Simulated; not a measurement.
# GaH₂ (doublet): PBE, BLYP, r2SCAN, B97M-V, PBE0, B3LYP, wB97M-V, B2PLYP over vertical spin and charge gaps, def2-QZVPP

Aim: run GaH₂ (doublet) with these functionals over vertical spin and charge gaps, and hold them against the top wave-function level at the same points.

The runs use an electronic-structure code, Gaussian basis; def2-QZVPP, all electrons in the functionals, frozen cores in the correlation of double hybrids and RPA.

Plan: PBE, BLYP, r2SCAN, B97M-V, PBE0, B3LYP, wB97M-V, B2PLYP, at charge 0, doublet; charge 0, quartet; charge 1, singlet; charge 1, triplet.

8 further runs of the same task are left out: 8 set aside as unsound or not needed.

## Step 1: The system

The geometry is a PBE0/def2-TZVP stationary point (not a proven minimum). No spin-orbit coupling is included. The filled d shell of Ga may be among the frozen orbitals whatever the setting's name suggests; the logs give the count.

3 atoms, charge 0, spin multiplicity 2.

Atoms are counted from 1 here; the program's logs count them from 0.

Bond lengths: Ga1–H2 1.593 Å, Ga1–H3 1.593 Å. Angles: H2–Ga1–H3 120.5°.

No dispersion term is added; B97M-V, wB97M-V hold VV10 nonlocal correlation. B3LYP takes the VWN-RPA correlation.

The geometry shown and the zero of energy belong to the point charge 0, doublet. The yardstick, RCCSD(T), and other wave-function levels (R restricted, U unrestricted, valence and pair active spaces) come from earlier runs.

## Step 2: PBE, charge 0, doublet

Contents of in.yaml:

```yaml
crystal:
  periodic: [false, false, false]
  atoms:
    - {symbol: Ga, position_ang: [0.000000, -0.022229, 0.000000]}
    - {symbol: H, position_ang: [0.000000, 0.768845, -1.383112]}
    - {symbol: H, position_ang: [0.000000, 0.768845, 1.383112]}
basis:
  gaussian: {orbitals: "def2-QZVPP.json"}
magnetization: {spin_polarized: true, initial_magnetization: 1}
hamiltonian: {xc: {name: PBE}}
output: {orbitals: {seedname: orbitals}}
```

Command:

```bash
> dft run in.yaml --threads 2 --pin off --events-out ev --progress --plain --max-ram 24576MiB --backend cuda --devices 0, --max-vram 18GiB
```

Output, cut to the lines that bear on the results:

```text
Functional definition: PBE
  name "PBE"
  cite "Perdew, Burke & Ernzerhof, Phys. Rev. Lett. 77, 3865 (1996) doi:10.1103/PhysRevLett.77.3865"
  parent pbe
[...]
641 factors; their error is unknown
[...]
mean field -52401.93378749 eV, -1925.7355473838 hartree, gradient 4.0e-5 eV, S^2 0.751568; 0 other end points of the search recorded, 0 dependent functions left out
reference -52401.93383185 eV, -1925.7355490140 hartree; 17, 16 occupied and 132, 133 virtual orbitals, 641 factors
Total energy: -52401.93383185 eV, -1925.7355490140 hartree
```

It took 7 s on 1 × H100 (card shared with other runs) with 2 threads of AMD EPYC 7R13, shared host; peak host memory 0.75 GiB.

From the report: ⟨S²⟩ of the determinant 0.752 (pure doublet: 0.75).

## Step 3: PBE, charge 0, quartet

Edit in.yaml of step 2 so:

```diff
@@ -8,3 +8,3 @@
   gaussian: {orbitals: "def2-QZVPP.json"}
-magnetization: {spin_polarized: true, initial_magnetization: 1}
+magnetization: {spin_polarized: true, initial_magnetization: 3}
 hamiltonian: {xc: {name: PBE}}
```

Same command.

Output, cut to the lines that bear on the results:

```text
Functional definition: PBE
  name "PBE"
  cite "Perdew, Burke & Ernzerhof, Phys. Rev. Lett. 77, 3865 (1996) doi:10.1103/PhysRevLett.77.3865"
  parent pbe
[...]
641 factors; their error is unknown
[...]
mean field -52397.69657056 eV, -1925.5798325336 hartree, gradient 3.4e-6 eV, S^2 3.756202; 0 other end points of the search recorded, 0 dependent functions left out
reference -52397.69661701 eV, -1925.5798342406 hartree; 18, 15 occupied and 131, 134 virtual orbitals, 641 factors
Total energy: -52397.69661701 eV, -1925.5798342406 hartree
```

Run time: 4.1 s. Hardware: 1 × H100 (card shared with other runs) with 2 threads of AMD EPYC 7R13, shared host; peak host memory 0.74 GiB.

From the report: ⟨S²⟩ of the determinant 3.756 (pure quartet: 3.75).

From charge 0, doublet: +408.8 kJ/mol.

## Step 4: PBE, charge 1, singlet

Edit in.yaml of step 3 so:

```diff
@@ -8,3 +8,3 @@
   gaussian: {orbitals: "def2-QZVPP.json"}
-magnetization: {spin_polarized: true, initial_magnetization: 3}
+total_charge: 1
 hamiltonian: {xc: {name: PBE}}
```

Launched as before.

Output, cut to the lines that bear on the results:

```text
Functional definition: PBE
  name "PBE"
  cite "Perdew, Burke & Ernzerhof, Phys. Rev. Lett. 77, 3865 (1996) doi:10.1103/PhysRevLett.77.3865"
  parent pbe
[...]
641 factors; their error is unknown
[...]
mean field -52393.98022810 eV, -1925.4432594672 hartree, gradient 8.9e-5 eV, S^2 0.000000; 0 other end points of the search recorded, 0 dependent functions left out
reference -52393.98026575 eV, -1925.4432608510 hartree; 16, 16 occupied and 133, 133 virtual orbitals, 641 factors
Total energy: -52393.98026575 eV, -1925.4432608510 hartree
```

It took 3.9 s on 1 × H100 (card shared with other runs) with 2 threads of AMD EPYC 7R13, shared host; peak host memory 0.74 GiB.

From charge 0, doublet: +767.4 kJ/mol.

## Step 5: PBE, charge 1, triplet

Edit in.yaml of step 4 so:

```diff
@@ -9,2 +9,3 @@
 total_charge: 1
+magnetization: {spin_polarized: true, initial_magnetization: 2}
 hamiltonian: {xc: {name: PBE}}
```

The command is unchanged.

Output, cut to the lines that bear on the results:

```text
Functional definition: PBE
  name "PBE"
  cite "Perdew, Burke & Ernzerhof, Phys. Rev. Lett. 77, 3865 (1996) doi:10.1103/PhysRevLett.77.3865"
  parent pbe
[...]
641 factors; their error is unknown
[...]
mean field -52391.19110151 eV, -1925.3407609555 hartree, gradient 2.8e-5 eV, S^2 2.010120; 0 other end points of the search recorded, 0 dependent functions left out
reference -52391.19114630 eV, -1925.3407626018 hartree; 17, 15 occupied and 132, 134 virtual orbitals, 641 factors
Total energy: -52391.19114630 eV, -1925.3407626018 hartree
```

It took 5.5 s on 1 × H100 (card shared with other runs) with 2 threads of AMD EPYC 7R13, shared host; peak host memory 0.75 GiB.

From the report: ⟨S²⟩ of the determinant 2.010 (pure triplet: 2.00).

From charge 0, doublet: +1036.5 kJ/mol.

## Step 6: BLYP, charge 0, doublet

Edit in.yaml of step 5 so:

```diff
@@ -8,5 +8,3 @@
   gaussian: {orbitals: "def2-QZVPP.json"}
-total_charge: 1
-magnetization: {spin_polarized: true, initial_magnetization: 2}
-hamiltonian: {xc: {name: PBE}}
-output: {orbitals: {seedname: orbitals}}
+magnetization: {spin_polarized: true, initial_magnetization: 1}
+hamiltonian: {xc: {name: BLYP}}
```

The command is unchanged.

Output, cut to the lines that bear on the results:

```text
Functional definition: BLYP
  name "BLYP"
  cite "Becke, Phys. Rev. A 38, 3098 (1988) doi:10.1103/PhysRevA.38.3098"
  cite "Lee, Yang & Parr, Phys. Rev. B 37, 785 (1988) doi:10.1103/PhysRevB.37.785"
[...]
641 factors; their error is unknown
[...]
mean field -52411.96054865 eV, -1926.1040240602 hartree, gradient 3.6e-5 eV, S^2 0.751561; 0 other end points of the search recorded, 0 dependent functions left out
reference -52411.96082483 eV, -1926.1040342093 hartree; 17, 16 occupied and 132, 133 virtual orbitals, 641 factors
Total energy: -52411.96082483 eV, -1926.1040342093 hartree
```

Wall time 3.3 s (1 × H100 (card shared with other runs) with 2 threads of AMD EPYC 7R13, shared host); peak host memory 0.75 GiB.

From the report: ⟨S²⟩ of the determinant 0.752 (pure doublet: 0.75).

## Step 7: BLYP, charge 0, quartet

Edit in.yaml of step 6 so:

```diff
@@ -8,3 +8,3 @@
   gaussian: {orbitals: "def2-QZVPP.json"}
-magnetization: {spin_polarized: true, initial_magnetization: 1}
+magnetization: {spin_polarized: true, initial_magnetization: 3}
 hamiltonian: {xc: {name: BLYP}}
```

Launched as before.

Output, cut to the lines that bear on the results:

```text
Functional definition: BLYP
  name "BLYP"
  cite "Becke, Phys. Rev. A 38, 3098 (1988) doi:10.1103/PhysRevA.38.3098"
  cite "Lee, Yang & Parr, Phys. Rev. B 37, 785 (1988) doi:10.1103/PhysRevB.37.785"
[...]
641 factors; their error is unknown
[...]
mean field -52407.56367096 eV, -1925.9424417854 hartree, gradient 3.3e-5 eV, S^2 3.755953; 0 other end points of the search recorded, 0 dependent functions left out
reference -52407.56394106 eV, -1925.9424517111 hartree; 18, 15 occupied and 131, 134 virtual orbitals, 641 factors
Total energy: -52407.56394106 eV, -1925.9424517111 hartree
```

Run time: 4.8 s. Hardware: 1 × H100 (card shared with other runs) with 2 threads of AMD EPYC 7R13, shared host; peak host memory 0.74 GiB.

From the report: ⟨S²⟩ of the determinant 3.756 (pure quartet: 3.75).

From charge 0, doublet: +424.2 kJ/mol.

## Step 8: BLYP, charge 1, singlet

Edit in.yaml of step 7 so:

```diff
@@ -8,3 +8,3 @@
   gaussian: {orbitals: "def2-QZVPP.json"}
-magnetization: {spin_polarized: true, initial_magnetization: 3}
+total_charge: 1
 hamiltonian: {xc: {name: BLYP}}
```

The command is unchanged.

Output, cut to the lines that bear on the results:

```text
Functional definition: BLYP
  name "BLYP"
  cite "Becke, Phys. Rev. A 38, 3098 (1988) doi:10.1103/PhysRevA.38.3098"
  cite "Lee, Yang & Parr, Phys. Rev. B 37, 785 (1988) doi:10.1103/PhysRevB.37.785"
[...]
641 factors; their error is unknown
[...]
mean field -52404.07723301 eV, -1925.8143175539 hartree, gradient 6.7e-6 eV, S^2 0.000000; 0 other end points of the search recorded, 0 dependent functions left out
reference -52404.07750153 eV, -1925.8143274216 hartree; 16, 16 occupied and 133, 133 virtual orbitals, 641 factors
Total energy: -52404.07750153 eV, -1925.8143274216 hartree
```

Wall time 6.5 s (1 × H100 (card shared with other runs) with 2 threads of AMD EPYC 7R13, shared host); peak host memory 0.74 GiB.

From charge 0, doublet: +760.6 kJ/mol.

## Step 9: BLYP, charge 1, triplet

Edit in.yaml of step 8 so:

```diff
@@ -9,2 +9,3 @@
 total_charge: 1
+magnetization: {spin_polarized: true, initial_magnetization: 2}
 hamiltonian: {xc: {name: BLYP}}
```

Launched as before.

Output, cut to the lines that bear on the results:

```text
Functional definition: BLYP
  name "BLYP"
  cite "Becke, Phys. Rev. A 38, 3098 (1988) doi:10.1103/PhysRevA.38.3098"
  cite "Lee, Yang & Parr, Phys. Rev. B 37, 785 (1988) doi:10.1103/PhysRevB.37.785"
[...]
641 factors; their error is unknown
[...]
mean field -52401.28739594 eV, -1925.7117929324 hartree, gradient 1.9e-5 eV, S^2 2.008811; 0 other end points of the search recorded, 0 dependent functions left out
reference -52401.28766651 eV, -1925.7118028757 hartree; 17, 15 occupied and 132, 134 virtual orbitals, 641 factors
Total energy: -52401.28766651 eV, -1925.7118028757 hartree
```

Run time: 5.5 s. Hardware: 1 × H100 (card shared with other runs) with 2 threads of AMD EPYC 7R13, shared host; peak host memory 0.75 GiB.

From the report: ⟨S²⟩ of the determinant 2.009 (pure triplet: 2.00).

From charge 0, doublet: +1029.8 kJ/mol.

## Step 10: r2SCAN, charge 0, doublet

Edit in.yaml of step 9 so:

```diff
@@ -8,4 +8,3 @@
   gaussian: {orbitals: "def2-QZVPP.json"}
-total_charge: 1
-magnetization: {spin_polarized: true, initial_magnetization: 2}
-hamiltonian: {xc: {name: BLYP}}
+magnetization: {spin_polarized: true, initial_magnetization: 1}
+hamiltonian: {xc: {name: r2SCAN}}
```

Same command.

Output, cut to the lines that bear on the results:

```text
Functional definition: r2SCAN
  name "r2SCAN"
  cite "Furness, Kaplan, Ning, Perdew & Sun, J. Phys. Chem. Lett. 11, 8208 (2020) doi:10.1021/acs.jpclett.0c02405"
  cite "Furness, Kaplan, Ning, Perdew & Sun, J. Phys. Chem. Lett. 11, 9248 (2020) doi:10.1021/acs.jpclett.0c03077"
  parent r2scan
[...]
641 factors; their error is unknown
[...]
mean field -52409.63251418 eV, -1926.0184703711 hartree, gradient 2.9e-5 eV, S^2 0.753826; 0 other end points of the search recorded, 0 dependent functions left out
reference -52409.63253418 eV, -1926.0184711062 hartree; 17, 16 occupied and 132, 133 virtual orbitals, 641 factors
Total energy: -52409.63253418 eV, -1926.0184711062 hartree
```

Run time: 3.3 s. Hardware: 1 × H100 (card shared with other runs) with 2 threads of AMD EPYC 7R13, shared host; peak host memory 0.76 GiB.

From the report: ⟨S²⟩ of the determinant 0.754 (pure doublet: 0.75).

## Step 11: r2SCAN, charge 0, quartet

Edit in.yaml of step 10 so:

```diff
@@ -8,3 +8,3 @@
   gaussian: {orbitals: "def2-QZVPP.json"}
-magnetization: {spin_polarized: true, initial_magnetization: 1}
+magnetization: {spin_polarized: true, initial_magnetization: 3}
 hamiltonian: {xc: {name: r2SCAN}}
```

Same command.

Output, cut to the lines that bear on the results:

```text
Functional definition: r2SCAN
  name "r2SCAN"
  cite "Furness, Kaplan, Ning, Perdew & Sun, J. Phys. Chem. Lett. 11, 8208 (2020) doi:10.1021/acs.jpclett.0c02405"
  cite "Furness, Kaplan, Ning, Perdew & Sun, J. Phys. Chem. Lett. 11, 9248 (2020) doi:10.1021/acs.jpclett.0c03077"
  parent r2scan
[...]
641 factors; their error is unknown
[...]
mean field -52405.45180281 eV, -1925.8648320622 hartree, gradient 5.1e-5 eV, S^2 3.763721; 0 other end points of the search recorded, 0 dependent functions left out
reference -52405.45182361 eV, -1925.8648328265 hartree; 18, 15 occupied and 131, 134 virtual orbitals, 641 factors
Total energy: -52405.45182361 eV, -1925.8648328265 hartree
```

It took 4.2 s on 1 × H100 (card shared with other runs) with 2 threads of AMD EPYC 7R13, shared host; peak host memory 0.76 GiB.

From the report: ⟨S²⟩ of the determinant 3.764 (pure quartet: 3.75).

From charge 0, doublet: +403.4 kJ/mol.

## Step 12: r2SCAN, charge 1, singlet

Edit in.yaml of step 11 so:

```diff
@@ -8,3 +8,3 @@
   gaussian: {orbitals: "def2-QZVPP.json"}
-magnetization: {spin_polarized: true, initial_magnetization: 3}
+total_charge: 1
 hamiltonian: {xc: {name: r2SCAN}}
```

The command is unchanged.

Output, cut to the lines that bear on the results:

```text
Functional definition: r2SCAN
  name "r2SCAN"
  cite "Furness, Kaplan, Ning, Perdew & Sun, J. Phys. Chem. Lett. 11, 8208 (2020) doi:10.1021/acs.jpclett.0c02405"
  cite "Furness, Kaplan, Ning, Perdew & Sun, J. Phys. Chem. Lett. 11, 9248 (2020) doi:10.1021/acs.jpclett.0c03077"
  parent r2scan
[...]
641 factors; their error is unknown
[...]
mean field -52401.48953892 eV, -1925.7192215499 hartree, gradient 3.1e-5 eV, S^2 0.000000; 0 other end points of the search recorded, 0 dependent functions left out
reference -52401.48955030 eV, -1925.7192219682 hartree; 16, 16 occupied and 133, 133 virtual orbitals, 641 factors
Total energy: -52401.48955030 eV, -1925.7192219682 hartree
```

Run time: 4.6 s. Hardware: 1 × H100 (card shared with other runs) with 2 threads of AMD EPYC 7R13, shared host; peak host memory 0.74 GiB.

From charge 0, doublet: +785.7 kJ/mol.

## Step 13: r2SCAN, charge 1, triplet

Edit in.yaml of step 12 so:

```diff
@@ -9,2 +9,3 @@
 total_charge: 1
+magnetization: {spin_polarized: true, initial_magnetization: 2}
 hamiltonian: {xc: {name: r2SCAN}}
```

Launched as before.

Output, cut to the lines that bear on the results:

```text
Functional definition: r2SCAN
  name "r2SCAN"
  cite "Furness, Kaplan, Ning, Perdew & Sun, J. Phys. Chem. Lett. 11, 8208 (2020) doi:10.1021/acs.jpclett.0c02405"
  cite "Furness, Kaplan, Ning, Perdew & Sun, J. Phys. Chem. Lett. 11, 9248 (2020) doi:10.1021/acs.jpclett.0c03077"
  parent r2scan
[...]
641 factors; their error is unknown
[...]
mean field -52398.85251926 eV, -1925.6223128650 hartree, gradient 5.7e-5 eV, S^2 2.022655; 0 other end points of the search recorded, 0 dependent functions left out
reference -52398.85253474 eV, -1925.6223134339 hartree; 17, 15 occupied and 132, 134 virtual orbitals, 641 factors
Total energy: -52398.85253474 eV, -1925.6223134339 hartree
```

It took 3.3 s on 1 × H100 (card shared with other runs) with 2 threads of AMD EPYC 7R13, shared host; peak host memory 0.76 GiB.

From the report: ⟨S²⟩ of the determinant 2.023 (pure triplet: 2.00).

From charge 0, doublet: +1040.1 kJ/mol.

[end of part 1 of 3]
